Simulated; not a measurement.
**C₃H₃BS: trial inputs and their diagnosis**

4 inputs were typed for C₃H₃BS. Each is run as it stands; the log then has to tell whether the result can be used.

The runs use an electronic-structure code, Gaussian basis; the settings change from run to run.

## (1) The relaxed structure

The structure was relaxed beforehand with PBE0-D4 in a triple-zeta def2 set.

SMILES `BC=C=C=S`, 8 atoms, charge 0, spin multiplicity 1.

Atoms are counted from 1 here; the program's logs count them from 0.

Bond lengths: B1–C2 1.551 Å, B1–H6 1.193 Å, B1–H7 1.195 Å, C2–C3 1.326 Å, C2–H8 1.092 Å, C3–C4 1.268 Å, C4–S5 1.565 Å. Angles: C2–B1–H6 119.1°, C2–B1–H7 120.1°, H6–B1–H7 120.8°, B1–C2–C3 121.1°, B1–C2–H8 121.2°, C3–C2–H8 117.7°, C2–C3–C4 176.9°, C3–C4–S5 179.3°.

## (2) Try 1

Input file in.yaml:

```yaml
crystal:
  periodic: [false, false, false]
  atoms:
    - {symbol: B, position_ang: [-0.094862, 0.193073, 1.563753]}
    - {symbol: C, position_ang: [0.470391, -0.542951, 0.321014]}
    - {symbol: C, position_ang: [0.121902, -0.181210, -0.906527]}
    - {symbol: C, position_ang: [-0.250714, 0.213198, -2.053000]}
    - {symbol: S, position_ang: [-0.699295, 0.686084, -3.475497]}
    - {symbol: H, position_ang: [-0.855507, 1.098056, 1.406591]}
    - {symbol: H, position_ang: [0.232001, -0.147680, 2.661348]}
    - {symbol: H, position_ang: [1.168284, -1.375769, 0.426419]}
basis:
  gaussian: {orbitals: def2-TZVPD}
magnetization: {spin_polarized: true, initial_magnetization: 0}
hamiltonian: {xc: {name: HF}}
correlation: {method: ccsd, diis_vectors: 1}
accuracy: high
```

On the command line:

```bash
$ dft run in.yaml --threads 2 --pin off --events-out ev --progress --plain --max-ram 4352MiB
```

Output:

```text
Functional definition: HF
  name "HF"
  cite "Fock, Z. Phys. 61, 126 (1930) doi:10.1007/BF01340294"
  parent pbe
  exchange = exact_x
  correlation = 0
Error: with its integrals the run needs 5.07 GiB of memory, and 4.25 GiB are given
refused for memory
```

Run time: 0.1 s. Hardware: 2 threads of Arm Neoverse V2, shared host.

Diagnosis: Nothing was computed: the input was turned down at the start. Its message: «with its integrals the run needs 5.07 GiB of memory, and 4.25 GiB are given» The memory limit is under what the program plans for this job. It asks for 5.07 GiB, and 4.25 GiB are there. 

## (3) Try 2

Input file in.yaml:

```yaml
crystal:
  periodic: [false, false, false]
  atoms:
    - {symbol: B, position_ang: [-0.094862, 0.193073, 1.563753]}
    - {symbol: C, position_ang: [0.470391, -0.542951, 0.321014]}
    - {symbol: C, position_ang: [0.121902, -0.181210, -0.906527]}
    - {symbol: C, position_ang: [-0.250714, 0.213198, -2.053000]}
    - {symbol: S, position_ang: [-0.699295, 0.686084, -3.475497]}
    - {symbol: H, position_ang: [-0.855507, 1.098056, 1.406591]}
    - {symbol: H, position_ang: [0.232001, -0.147680, 2.661348]}
    - {symbol: H, position_ang: [1.168284, -1.375769, 0.426419]}
basis:
  gaussian: {orbitals: "6-31G*"}
hamiltonian: {xc: {name: B2PLYP}, dispersion: rvv10}
```

Launched as before.

Output:

```text
Error: invalid value for `hamiltonian.dispersion`: this functional's text states its nonlocal part
```

It took 0.05 s on 2 threads of Arm Neoverse V2, shared host.

**Diagnosis.** The program refused the input. The dispersion term doesn't go with the functional. Cure: leave the dispersion key out, or pick one that has parameters for this functional.

## (4) Try 3

Input file in.yaml:

```yaml
crystal:
  periodic: [false, false, false]
  atoms:
    - {symbol: B, position_ang: [-0.094862, 0.193073, 1.563753]}
    - {symbol: C, position_ang: [0.470391, -0.542951, 0.321014]}
    - {symbol: C, position_ang: [0.121902, -0.181210, -0.906527]}
    - {symbol: C, position_ang: [-0.250714, 0.213198, -2.053000]}
    - {symbol: S, position_ang: [-0.699295, 0.686084, -3.475497]}
    - {symbol: H, position_ang: [-0.855507, 1.098056, 1.406591]}
    - {symbol: H, position_ang: [0.232001, -0.147680, 2.661348]}
    - {symbol: H, position_ang: [1.168284, -1.375769, 0.426419]}
basis:
  gaussian: {orbitals: cc-pVTZ, nuclear_model: gaussian}
hamiltonian: {xc: {name: HF}}
correlation: {active_space: {window: {electrons: 3, orbitals: 2}}}
output: {forces: true}
```

Same command.

Output:

```text
Functional definition: HF
  name "HF"
  cite "Fock, Z. Phys. 61, 126 (1930) doi:10.1007/BF01340294"
  parent pbe
  exchange = exact_x
  correlation = 0
1133 factors; integrals over basis functions are off by at most 8.4e-4 eV
mean field evaluation 1: about -14623.7697 eV, gradient 2.6e1 eV
mean field evaluation 2: about -14624.1033 eV, gradient 2.6e1 eV
mean field evaluation 4: about -14626.4316 eV, gradient 5.0e0 eV
mean field evaluation 8: about -14626.5341 eV, gradient 3.1e-1 eV
mean field evaluation 16: about -14626.5351 eV, gradient 1.9e-6 eV
mean field -14626.53509377 eV, -537.5152504743 hartree, gradient 1.9e-6 eV, S^2 0.000000; 1 other end points of the search recorded, 0 dependent functions left out
reference -14626.53509377 eV, -537.5152504743 hartree; 21, 21 occupied and 175, 175 virtual orbitals, 1133 factors
Error: 3 electrons in 2 orbitals form no window around the highest filled level of the reference
```

Run time: 2.4 s. Hardware: 2 threads of Arm Neoverse V2, shared host; peak memory 0.36 GiB.

What is wrong: It ended in an error. The active space doesn't fit the electrons. Cure: choose a window whose electrons and orbitals fit the reference.

## (5) Try 4

Input file in.yaml:

```yaml
crystal:
  periodic: [false, false, false]
  atoms:
    - {symbol: B, position_ang: [-0.094862, 0.193073, 1.563753]}
    - {symbol: C, position_ang: [0.470391, -0.542951, 0.321014]}
    - {symbol: C, position_ang: [0.121902, -0.181210, -0.906527]}
    - {symbol: C, position_ang: [-0.250714, 0.213198, -2.053000]}
    - {symbol: S, position_ang: [-0.699295, 0.686084, -3.475497]}
    - {symbol: H, position_ang: [-0.855507, 1.098056, 1.406591]}
    - {symbol: H, position_ang: [0.232001, -0.147680, 2.661348]}
    - {symbol: H, position_ang: [1.168284, -1.375769, 0.426419]}
basis:
  gaussian: {orbitals: aug-cc-pVDZ}
hamiltonian: {xc: {name: HF}}
correlation: {method: mp2, frozen_orbitals: {B: 9}}
output: {forces: true}
```

Launched as before.

Output:

```text
Functional definition: HF
  name "HF"
  cite "Fock, Z. Phys. 61, 126 (1930) doi:10.1007/BF01340294"
  parent pbe
  exchange = exact_x
  correlation = 0
Error: "frozen_orbitals" has no count for C
```

Run time: 0.05 s. Hardware: 2 threads of Arm Neoverse V2, shared host.

Diagnosis: The program refused the input. Frozen orbitals are typed for one element alone, and the program wants a count for each. Cure: leave frozen_orbitals out, or give every element a count that its core really has.

## (6) Summary

| try | level | ended | cause | time |
| --- | --- | --- | --- | --- |
| 1 | CCSD/def2-TZVPD | refused | the memory limit is under what the program plans for this job | 0.1 s |
| 2 | B2PLYP/6-31G* | refused | the dispersion term doesn't go with the functional | 0.05 s |
| 3 | HF/cc-pVTZ | stopped by an error | the active space doesn't fit the electrons | 2.4 s |
| 4 | MP2/aug-cc-pVDZ | refused | frozen orbitals are typed for one element alone, and the program wants a count for each | 0.05 s |

3 refused, 1 stopped by an error. A refusal costs next to no computing time.
